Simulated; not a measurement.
# IrRu (P-6m2): relaxation of cell and atoms with PBEsol

Aim: the relaxation of cell and atoms of IrRu with PBEsol.

Program: an electronic-structure code. These are calculated values, not measurements. Logs are shortened: lines on timing, memory, paths and dates and some standing lists are left out, and cuts for length are marked.

## (1) The crystal as given

Symmetry: P-6m2, No. 187, hexagonal system. The conventional cell has a = 2.725 Å, b = 2.725 Å, c = 4.331 Å, α = 90.00°, β = 90.00°, γ = 120.00°. Around Ir (site symmetry -6m2) lie 6 Ru at 2.68 Å and 6 Ir at 2.72 Å. Ru (site symmetry -6m2) is surrounded by 6 Ir at 2.68 Å and 6 Ru at 2.72 Å.

The cell comes from a database or a generator and needn't be the stable form of this composition.

## (2) Relaxation of cell and atoms, PBEsol, target pressure 30 GPa, at which the enthalpy is minimised

input.yaml

```yaml
crystal:
  lattice:
    - [2.724911084, 0.0, 0.0]
    - [-1.362455542, 2.3598422218, 0.0]
    - [0.0, 0.0, 4.3306976446]
  atoms:
    - { symbol: Ir, position: [0.0, 0.0, 0.5] }
    - { symbol: Ru, position: [0.6666666667, 0.3333333333, 0.0] }
kpoints:
  mp_grid: { grid: [11, 11, 6] }
scf:
  occupations: { method: fermi_dirac, width: 0.05 }
hamiltonian:
  xc: pbesol
  pseudopotentials: { kind: all_electron, lapw: { basis_error: 0.001 } }
output:
  forces: true
  stress: true
relax:
  f_tol: 0.02
  max_steps: 60
  cell: { p_target: 30 }
```

Potentials or basis: all-electron LAPW, scalar-relativistic.

Started as:

```sh
> dft run input.yaml --threads 1 --pin off --max-ram 3072MiB --backend cpu --events-out ev --progress --plain --runs-dir out
```

Standard output:

```text
Warning: RAYON_NUM_THREADS=1 ignored (pool sized by the plan → 1); use --threads N
The last accepted step is kept in <dir> (removed where the run ends without a failure and the disk answers)
LAPW: plane waves up to 8.928 Å⁻¹, error target 1.0e-3 eV per atom; small_component_spin mean_spin; Ru in spheres of 1.278 Å, 32 of its electrons in bands, Dirac shells []; Ir in spheres of 1.319 Å, 41 of its electrons in bands, Dirac shells [] (how accurate: hamiltonian.pseudopotentials.lapw.basis_error, Limitations)
Engine: dft, x86_64-unknown-linux-gnu
Pseudopotentials: kind: all_electron
Pseudopotential: Ir, LAPW, valence charge 41, lapw/all_electron/scalar/gaussian/Ir, Koelling and Harmon's equation, gaussian nucleus
Pseudopotential: Ru, LAPW, valence charge 32, lapw/all_electron/scalar/gaussian/Ru, Koelling and Harmon's equation, gaussian nucleus
Functional definition: PBEsol
  exchange = pbesol_x
  correlation = pbesol_c
Crystal: 2 atoms, lattice volume = 27.848 Å³
Basis set: ecut = 303.66077052155066 eV, 313 PW (Γ), exchange–correlation at level 2
Bands: 44, of which v1, the nominal top of the filled ones, is band 37 counted from 1 (36 counted from 0)
Symmetry: 12 space group operations
Space group: P-6m2 (ITA 187), of the structure as read, at distance tolerance 3.0e-5 Å
k-points: 64 of 726 (time reversal used)
Non-local potential: Ir, projectors of the file, none
Non-local potential: Ru, projectors of the file, none
Initial density: superposition of atomic densities (chi_scale 0.1, normalization cell)
Initial wavefunctions: plane waves of lowest kinetic energy (no species holds an atomic orbital)
Functional: x = pbesol(κ = 0.804, μ = 0.12345679012345678), c = pbesol(β = 0.046)
iter 1 solved again at ethr=3.98e-3 eV; its pass at ethr=1.00e-1 eV (dr2=2.91e0 eV) is discarded
SCF iter   1: F=—  HF=-608124.005528 eV  |F-HF|=—  |Δ(HF+E_count)|=         —  Δρ=7.60e-2  dr2=2.91e0  ethr=3.98e-3  ⟨swp⟩=2.0  Hψ=17120  notcnv=0
preconditioner: auto → Kerker (q_TF=auto, 3.204 Å⁻¹)  [metal: Δε(μ)=0.037 eV  Ē_g=11.906 eV  σ=0.050 eV  W_gap=0.18  n_scr=22 (ndim 8)  ℏωp=29.0 eV  f_vac=0.000  D(μ)=1.63/eV (n_scr^D=22)]
SCF iter   2: F=—  HF=-608124.096222 eV  |F-HF|=—  |Δ(HF+E_count)|=   9.07e-2  Δρ=8.83e-2  dr2=6.14e0  ethr=3.98e-3  ⟨swp⟩=2.8  Hψ=7761  notcnv=0
iter 3 solved again at ethr=9.77e-5 eV; its pass at ethr=3.98e-3 eV (dr2=7.13e-2 eV) is discarded
SCF iter   3: F=—  HF=-608122.857912 eV  |F-HF|=—  |Δ(HF+E_count)|=    1.24e0  Δρ=1.65e-2  dr2=7.13e-2  ethr=9.77e-5  ⟨swp⟩=2.0  Hψ=13666  notcnv=0
SCF iter   4: F=—  HF=-608122.826908 eV  |F-HF|=—  |Δ(HF+E_count)|=   3.10e-2  Δρ=8.86e-3  dr2=1.85e-2  ethr=9.77e-5  ⟨swp⟩=2.0  Hψ=8213  notcnv=0
SCF iter   5: F=—  HF=-608122.824989 eV  |F-HF|=—  |Δ(HF+E_count)|=   1.92e-3  Δρ=4.93e-3  dr2=8.77e-3  ethr=2.53e-5  ⟨swp⟩=2.0  Hψ=8208  notcnv=0
SCF iter   6: F=—  HF=-608122.824754 eV  |F-HF|=—  |Δ(HF+E_count)|=   2.35e-4  Δρ=1.57e-3  dr2=9.08e-4  ethr=1.20e-5  ⟨swp⟩=2.0  Hψ=8179  notcnv=0
SCF iter   7: F=—  HF=-608122.824917 eV  |F-HF|=—  |Δ(HF+E_count)|=   1.62e-4  Δρ=1.09e-3  dr2=9.31e-4  ethr=1.24e-6  ⟨swp⟩=2.0  Hψ=8207  notcnv=0
SCF iter   8: F=—  HF=-608122.824768 eV  |F-HF|=—  |Δ(HF+E_count)|=   1.49e-4  Δρ=4.70e-4  dr2=1.85e-4  ethr=1.24e-6  ⟨swp⟩=2.0  Hψ=8169  notcnv=0
SCF iter   9: F=—  HF=-608122.824743 eV  |F-HF|=—  |Δ(HF+E_count)|=   2.51e-5  Δρ=1.46e-4  dr2=1.59e-5  ethr=2.54e-7  ⟨swp⟩=2.0  Hψ=8207  notcnv=0
SCF iter  10: F=—  HF=-608122.824740 eV  |F-HF|=—  |Δ(HF+E_count)|=   2.44e-6  Δρ=6.55e-5  dr2=1.97e-6  ethr=2.18e-8  ⟨swp⟩=2.0  Hψ=8207  notcnv=0
SCF iter  11: F=—  HF=-608122.824740 eV  |F-HF|=—  |Δ(HF+E_count)|=   4.21e-7  Δρ=1.61e-5  dr2=7.68e-8  ethr=2.70e-9  ⟨swp⟩=2.0  Hψ=8207  notcnv=0
SCF iter  12: F=-608122.824740 eV  HF=-608122.824740 eV  |F-HF|=3.97e-8  |Δ(HF+E_count)|=   1.13e-7  Δρ=8.00e-6  dr2=1.93e-8  ethr=1.05e-10  ⟨swp⟩=2.1  Hψ=8215  notcnv=0
SCF 1 converged in 12 iterations: F = -608122.824740 eV  dr2 = 1.93e-8
relax step   1: F+E_penalty+E_count = -608122.82473966 eV  Δ(F+E_penalty+E_count) = +0.000e0 eV  max|allowed force component| = 1.018e-16 eV/Å  Δτ_max = 0.0000 Å  P = -6.104 GPa  Ω = 27.848 Å³  (12 SCF iters, accepted)
Crystal: 2 atoms, lattice volume = 24.000 Å³
Basis set: ecut = 335.3071818798373 eV, 313 PW (Γ), exchange–correlation at level 2
Initial density: handed on by an earlier stage of this run
Initial wavefunctions: those handed on with the density
iter 1 solved again at ethr=2.01e-5 eV; its pass at ethr=1.00e-1 eV (dr2=1.47e-2 eV) is discarded
SCF iter   1: F=—  HF=-608122.228189 eV  |F-HF|=—  |Δ(HF+E_count)|=         —  Δρ=5.63e-3  dr2=1.46e-2  ethr=2.01e-5  ⟨swp⟩=3.9  Hψ=14693  notcnv=0
preconditioner: auto → Kerker (q_TF=auto, 3.284 Å⁻¹)  [metal: Δε(μ)=0.061 eV  Ē_g=13.553 eV  σ=0.050 eV  W_gap=0.29  n_scr=22 (ndim 8)  ℏωp=31.3 eV  f_vac=0.000  D(μ)=1.03/eV (n_scr^D=2)]
SCF iter   2: F=—  HF=-608122.225812 eV  |F-HF|=—  |Δ(HF+E_count)|=   2.38e-3  Δρ=8.40e-3  dr2=4.04e-2  ethr=2.00e-5  ⟨swp⟩=2.0  Hψ=8349  notcnv=0
iter 3 solved again at ethr=7.88e-7 eV; its pass at ethr=2.00e-5 eV (dr2=5.75e-4 eV) is discarded
SCF iter   3: F=—  HF=-608122.216606 eV  |F-HF|=—  |Δ(HF+E_count)|=   9.21e-3  Δρ=1.06e-3  dr2=5.75e-4  ethr=7.88e-7  ⟨swp⟩=2.0  Hψ=13853  notcnv=0
SCF iter   4: F=—  HF=-608122.216453 eV  |F-HF|=—  |Δ(HF+E_count)|=   1.53e-4  Δρ=8.74e-4  dr2=4.45e-4  ethr=7.87e-7  ⟨swp⟩=2.0  Hψ=8193  notcnv=0
SCF iter   5: F=—  HF=-608122.216402 eV  |F-HF|=—  |Δ(HF+E_count)|=   5.11e-5  Δρ=3.59e-4  dr2=7.91e-5  ethr=6.10e-7  ⟨swp⟩=2.0  Hψ=8193  notcnv=0
SCF iter   6: F=—  HF=-608122.216391 eV  |F-HF|=—  |Δ(HF+E_count)|=   1.08e-5  Δρ=8.30e-5  dr2=8.06e-7  ethr=1.08e-7  ⟨swp⟩=2.0  Hψ=8192  notcnv=0
SCF iter   7: F=—  HF=-608122.216391 eV  |F-HF|=—  |Δ(HF+E_count)|=   6.43e-7  Δρ=3.13e-5  dr2=1.13e-7  ethr=1.10e-9  ⟨swp⟩=3.0  Hψ=8348  notcnv=0
SCF iter   8: F=—  HF=-608122.216391 eV  |F-HF|=—  |Δ(HF+E_count)|=   1.54e-7  Δρ=2.15e-5  dr2=3.56e-7  ethr=1.55e-10  ⟨swp⟩=2.0  Hψ=8192  notcnv=0
SCF iter   9: F=-608122.216390 eV  HF=-608122.216390 eV  |F-HF|=4.59e-8  |Δ(HF+E_count)|=   5.67e-8  Δρ=6.68e-6  dr2=3.34e-8  ethr=1.55e-10  ⟨swp⟩=2.0  Hψ=8192  notcnv=0
SCF 2 converged in 9 iterations: F = -608122.216390 eV  dr2 = 3.34e-8
relax step   2: F+E_penalty+E_count = -608122.21639044 eV  Δ(F+E_penalty+E_count) = +6.083e-1 eV  max|allowed force component| = 5.551e-17 eV/Å  Δτ_max = 0.0000 Å  P = +66.689 GPa  Ω = 24.000 Å³  (9 SCF iters, accepted)
Crystal: 2 atoms, lattice volume = 25.797 Å³
Basis set: ecut = 319.546940464833 eV, 313 PW (Γ), exchange–correlation at level 2
iter 1 solved again at ethr=6.04e-6 eV; its pass at ethr=1.00e-1 eV (dr2=4.41e-3 eV) is discarded
SCF iter   1: F=—  HF=-608122.720523 eV  |F-HF|=—  |Δ(HF+E_count)|=         —  Δρ=2.99e-3  dr2=4.44e-3  ethr=6.04e-6  ⟨swp⟩=4.0  Hψ=14687  notcnv=0
preconditioner: auto → Kerker (q_TF=auto, 3.245 Å⁻¹)  [metal: Δε(μ)=0.043 eV  Ē_g=12.687 eV  σ=0.050 eV  W_gap=0.21  n_scr=22 (ndim 8)  ℏωp=30.1 eV  f_vac=0.000  D(μ)=1.18/eV (n_scr^D=8)]
SCF iter   2: F=—  HF=-608122.720406 eV  |F-HF|=—  |Δ(HF+E_count)|=   1.17e-4  Δρ=4.92e-3  dr2=1.59e-2  ethr=6.04e-6  ⟨swp⟩=2.0  Hψ=8199  notcnv=0
SCF iter   3: F=—  HF=-608122.717170 eV  |F-HF|=—  |Δ(HF+E_count)|=   3.24e-3  Δρ=8.50e-4  dr2=4.69e-4  ethr=6.04e-6  ⟨swp⟩=2.0  Hψ=8199  notcnv=0
SCF iter   4: F=—  HF=-608122.717089 eV  |F-HF|=—  |Δ(HF+E_count)|=   8.13e-5  Δρ=4.50e-4  dr2=1.35e-4  ethr=6.42e-7  ⟨swp⟩=2.0  Hψ=8198  notcnv=0
SCF iter   5: F=—  HF=-608122.717074 eV  |F-HF|=—  |Δ(HF+E_count)|=   1.55e-5  Δρ=1.90e-4  dr2=2.50e-5  ethr=1.85e-7  ⟨swp⟩=2.0  Hψ=8198  notcnv=0
iter 6 solved again at ethr=3.60e-10 eV; its pass at ethr=3.42e-8 eV (dr2=2.63e-7 eV) is discarded
SCF iter   6: F=—  HF=-608122.717070 eV  |F-HF|=—  |Δ(HF+E_count)|=   3.35e-6  Δρ=4.18e-5  dr2=2.63e-7  ethr=3.60e-10  ⟨swp⟩=2.0  Hψ=13967  notcnv=0
SCF iter   7: F=—  HF=-608122.717070 eV  |F-HF|=—  |Δ(HF+E_count)|=   1.40e-7  Δρ=2.56e-5  dr2=1.74e-7  ethr=3.60e-10  ⟨swp⟩=2.5  Hψ=8241  notcnv=0
SCF iter   8: F=-608122.717070 eV  HF=-608122.717070 eV  |F-HF|=1.39e-7  |Δ(HF+E_count)|=   1.26e-7  Δρ=1.06e-5  dr2=9.77e-8  ethr=2.38e-10  ⟨swp⟩=2.0  Hψ=8199  notcnv=0
SCF 3 converged in 8 iterations: F = -608122.717070 eV  dr2 = 9.77e-8
relax step   3: F+E_penalty+E_count = -608122.71706976 eV  Δ(F+E_penalty+E_count) = -5.007e-1 eV  max|allowed force component| = 3.331e-16 eV/Å  Δτ_max = 0.0000 Å  P = +25.239 GPa  Ω = 25.797 Å³  (8 SCF iters, accepted)
Crystal: 2 atoms, lattice volume = 25.577 Å³
Basis set: ecut = 321.37582721611255 eV, 313 PW (Γ), exchange–correlation at level 2
iter 1 solved again at ethr=8.12e-8 eV; its pass at ethr=1.00e-1 eV (dr2=5.93e-5 eV) is discarded
SCF iter   1: F=—  HF=-608122.679574 eV  |F-HF|=—  |Δ(HF+E_count)|=         —  Δρ=3.38e-4  dr2=6.04e-5  ethr=8.12e-8  ⟨swp⟩=4.1  Hψ=14766  notcnv=0
preconditioner: auto → Kerker (q_TF=auto, 3.249 Å⁻¹)  [metal: Δε(μ)=0.056 eV  Ē_g=12.786 eV  σ=0.050 eV  W_gap=0.27  n_scr=22 (ndim 8)  ℏωp=30.3 eV  f_vac=0.000  D(μ)=1.15/eV (n_scr^D=8)]
SCF iter   2: F=—  HF=-608122.679576 eV  |F-HF|=—  |Δ(HF+E_count)|=   1.88e-6  Δρ=5.66e-4  dr2=2.04e-4  ethr=8.12e-8  ⟨swp⟩=2.0  Hψ=8197  notcnv=0
SCF iter   3: F=—  HF=-608122.679533 eV  |F-HF|=—  |Δ(HF+E_count)|=   4.26e-5  Δρ=1.20e-4  dr2=8.99e-6  ethr=8.12e-8  ⟨swp⟩=2.0  Hψ=8197  notcnv=0
SCF iter   4: F=—  HF=-608122.679531 eV  |F-HF|=—  |Δ(HF+E_count)|=   1.55e-6  Δρ=5.24e-5  dr2=1.69e-6  ethr=1.23e-8  ⟨swp⟩=2.0  Hψ=8197  notcnv=0
SCF iter   5: F=—  HF=-608122.679531 eV  |F-HF|=—  |Δ(HF+E_count)|=   1.80e-7  Δρ=2.09e-5  dr2=2.75e-7  ethr=2.32e-9  ⟨swp⟩=2.0  Hψ=8197  notcnv=0
iter 6 solved again at ethr=3.71e-12 eV; its pass at ethr=3.77e-10 eV (dr2=2.71e-9 eV) is discarded
SCF iter   6: F=-608122.679531 eV  HF=-608122.679531 eV  |F-HF|=9.55e-9  |Δ(HF+E_count)|=   3.38e-8  Δρ=4.56e-6  dr2=2.70e-9  ethr=8.50e-12 (applied; sched 3.71e-12)  ⟨swp⟩=2.0  Hψ=13962  notcnv=0
SCF 4 converged in 6 iterations: F = -608122.679531 eV  dr2 = 2.70e-9
relax step   4: F+E_penalty+E_count = -608122.67953126 eV  Δ(F+E_penalty+E_count) = +3.754e-2 eV  max|allowed force component| = 9.252e-17 eV/Å  Δτ_max = 0.0000 Å  P = +29.495 GPa  Ω = 25.577 Å³  (6 SCF iters, accepted)
Crystal: 2 atoms, lattice volume = 25.552 Å³
Basis set: ecut = 321.587486441292 eV, 313 PW (Γ), exchange–correlation at level 2
iter 1 solved again at ethr=1.21e-9 eV; its pass at ethr=1.00e-1 eV (dr2=8.86e-7 eV) is discarded
SCF iter   1: F=—  HF=-608122.674845 eV  |F-HF|=—  |Δ(HF+E_count)|=         —  Δρ=4.24e-5  dr2=8.67e-7  ethr=1.21e-9  ⟨swp⟩=5.0  Hψ=14798  notcnv=0
preconditioner: auto → Kerker (q_TF=auto, 3.250 Å⁻¹)  [metal: Δε(μ)=0.059 eV  Ē_g=12.798 eV  σ=0.050 eV  W_gap=0.28  n_scr=22 (ndim 8)  ℏωp=30.3 eV  f_vac=0.000  D(μ)=1.15/eV (n_scr^D=8)]
SCF iter   2: F=—  HF=-608122.674845 eV  |F-HF|=—  |Δ(HF+E_count)|=   2.68e-9  Δρ=7.19e-5  dr2=3.38e-6  ethr=1.19e-9  ⟨swp⟩=2.0  Hψ=8197  notcnv=0
iter 3 solved again at ethr=4.14e-11 eV; its pass at ethr=1.19e-9 eV (dr2=3.02e-8 eV) is discarded
SCF iter   3: F=-608122.674844 eV  HF=-608122.674844 eV  |F-HF|=2.77e-8  |Δ(HF+E_count)|=   6.99e-7  Δρ=7.23e-6  dr2=3.02e-8  ethr=4.14e-11  ⟨swp⟩=2.0  Hψ=13962  notcnv=0
SCF 5 converged in 3 iterations: F = -608122.674844 eV  dr2 = 3.02e-8
relax step   5: F+E_penalty+E_count = -608122.67484393 eV  Δ(F+E_penalty+E_count) = +4.687e-3 eV  max|allowed force component| = 4.973e-17 eV/Å  Δτ_max = 0.0000 Å  P = +29.996 GPa  Ω = 25.552 Å³  (3 SCF iters, accepted)
iter 1 solved again at ethr=5.50e-11 eV; its pass at ethr=1.00e-1 eV (dr2=4.01e-8 eV) is discarded
SCF iter   1: F=—  HF=-608122.674845 eV  |F-HF|=—  |Δ(HF+E_count)|=         —  Δρ=7.14e-6  dr2=3.05e-8  ethr=5.50e-11  ⟨swp⟩=6.8  Hψ=18701  notcnv=0  reapply=2
preconditioner: auto → Kerker (q_TF=auto, 3.250 Å⁻¹)  [metal: Δε(μ)=0.059 eV  Ē_g=12.798 eV  σ=0.050 eV  W_gap=0.29  n_scr=22 (ndim 8)  ℏωp=30.3 eV  f_vac=0.000  D(μ)=1.15/eV (n_scr^D=8)]
SCF iter   2: F=-608122.674845 eV  HF=-608122.674845 eV  |F-HF|=2.25e-8  |Δ(HF+E_count)|=   9.06e-8  Δρ=6.15e-6  dr2=2.65e-8  ethr=4.17e-11  ⟨swp⟩=2.0  Hψ=8197  notcnv=0
SCF 6 converged in 2 iterations: F = -608122.674845 eV  dr2 = 2.65e-8
relax step   6: F+E_penalty+E_count = -608122.67484484 eV  Δ(F+E_penalty+E_count) = -9.099e-7 eV  max|allowed force component| = 7.864e-17 eV/Å  Δτ_max = 0.0000 Å  P = +29.996 GPa  Ω = 25.552 Å³  stress off target by 5.85e-3 GPa  SCF on the basis re-selected at this cell (its energy is not comparable with the rows above)  (2 SCF iters)
basis re-selected at this cell: Δ(F+E_penalty+E_count) = -9.099e-7 eV, ΔP = -0.000 GPa vs the last step (what re-selecting the basis moved, after the strain that the cell walked since its last selection, with what the two solves' SCF thresholds leave and, on support functions, any second-order correction that the steps lacked; it is no measure of the basis error at this ecutwfc). This SCF's stress stands 5.85e-3 GPa from its target on what of the cell is left free (relax.cell.stress_tol is 5.00e-2 GPa) and its largest allowed force component is 7.86e-17 eV/Å (relax.f_tol is 2.00e-2 eV/Å): within both
SCF converged after 2 iterations
Free energy (F): -608122.674845 eV
Harris-Foulkes:  -608122.674845 eV  (|F-HF|=2.25e-8)
Internal energy: -608122.665048 eV  (E = F + TS)
E sigma→0 (E₀):  -608122.669946 eV
Entropy (-TS):   -0.009797 eV (-4.898 meV/atom)
Fermi energy:    31.960214 eV
--- Per-component energies (eV) ---
  E_band       = -7660.916403
  E_kinetic    = 676773.623030
  E_xc         = -12919.484523
  E_electrostatic = -1271976.803554  (all electrons and nuclei)
  E_smearing   = -0.009797  (= −TS)
  E_closure    = 0.000000  (closes the sum)
  E_atoms      = -608102.383398  (free atoms, spherical and without spin; not in F)
  Σ components = -608122.674845   (vs F -608122.674845, Δ=0.00e0)
  Basis errors (estimates in eV, not in F): energy 2.6e-4 per atom: plane waves 2.3e-4 (1.2e-4 summed), levels above the bands 1.1e-110, relativity 4.8e-8, radial functions 2.6e-5, core shells 2.2e-6; eigenvalues (radial functions only) 1.6e-6; not estimated: angular momenta, meshes, grids; target (lapw.basis_error) 1.0e-3; muffin-tin radii Ru 1.241 Å, Ir 1.281 Å
--- Forces (eV/Å), atoms counted from 1 ---
  atom   1  Ir    -0.00000000     0.00000000    -0.00000000
  atom   2  Ru     0.00000000     0.00000000     0.00000000
  max |Σ_I F_I| component: 9.25e-18 eV/Å
--- Stress (GPa, compression-positive) ---
       29.997435       0.000000      -0.000000
        0.000000      29.997435      -0.000000
       -0.000000      -0.000000      29.994153
  P = ⅓ Tr σ = 29.9963 GPa (299.963 kbar)
--- Relaxed structure (5 steps of the walk, 5 accepted, 1 SCFs on fresh bases) ---
  F+E_penalty+E_count = -608122.67484484 eV   max|allowed force component| = 7.864e-17 eV/Å   (the final SCF, on the basis selected at the relaxed cell)
  cell:  # Å, volume = 25.5522 Å³
    - [2.6480864249246028, -4.264625268294914e-18, 2.8549440564042513e-18]
    - [-1.3240432124623014, 2.29331011540142, -1.427472028202125e-18]
    - [4.537358878653553e-18, 1.016121483807058e-33, 4.207581602369994]
  atoms:
    - { symbol: Ir, position: [-3.700743415524894e-17, 3.318914728631466e-33, 0.5] }
    - { symbol: Ru, position: [0.6666666666666667, 0.33333333333333337, -4.81482486096809e-35] }
```

It took 6.5 min on 1 thread of Intel Xeon at 2.50GHz (Skylake/Cascade Lake), shared host; peak memory 0.46 GiB.

Results:

* Free energy: -608122.6748 eV
* Relaxed volume: 12.78 Å³/atom
* Relaxed cell: a = 2.648 Å, b = 2.648 Å, c = 4.208 Å, α = 90.00°, β = 90.00°, γ = 120.00°
* Space group after relaxing (to 0.05 Å): P-6m2 (No. 187)
* Energy change on relaxing (the enthalpy is what falls): +74.9 meV/atom
* Ionic steps: 6
* Pressure after relaxing: 30.0 GPa

Step by step:
| step | energy change (eV) | largest force (eV/Å) | volume (Å³) |
| --- | --- | --- | --- |
| 1 | 0.0000 | 0.0000 | 27.85 |
| 2 | 0.6083 | 0.0000 | 24.00 |
| 3 | 0.1077 | 0.0000 | 25.80 |
| 4 | 0.1452 | 0.0000 | 25.58 |
| 5 | 0.1499 | 0.0000 | 25.55 |
| 6 | 0.1499 | 0.0000 | 25.55 |

Final structure:
```cif
data_structure
_symmetry_space_group_name_H-M 'P 1'
_symmetry_Int_Tables_number 1
_cell_length_a 2.6481
_cell_length_b 2.6481
_cell_length_c 4.2076
_cell_angle_alpha 90.000
_cell_angle_beta 90.000
_cell_angle_gamma 120.000
_cell_volume 25.55
loop_
_atom_site_label
_atom_site_type_symbol
_atom_site_fract_x
_atom_site_fract_y
_atom_site_fract_z
_atom_site_occupancy
Ir1 Ir 0.00000 0.00000 0.50000 1
Ru1 Ru 0.66667 0.33333 0.00000 1
```
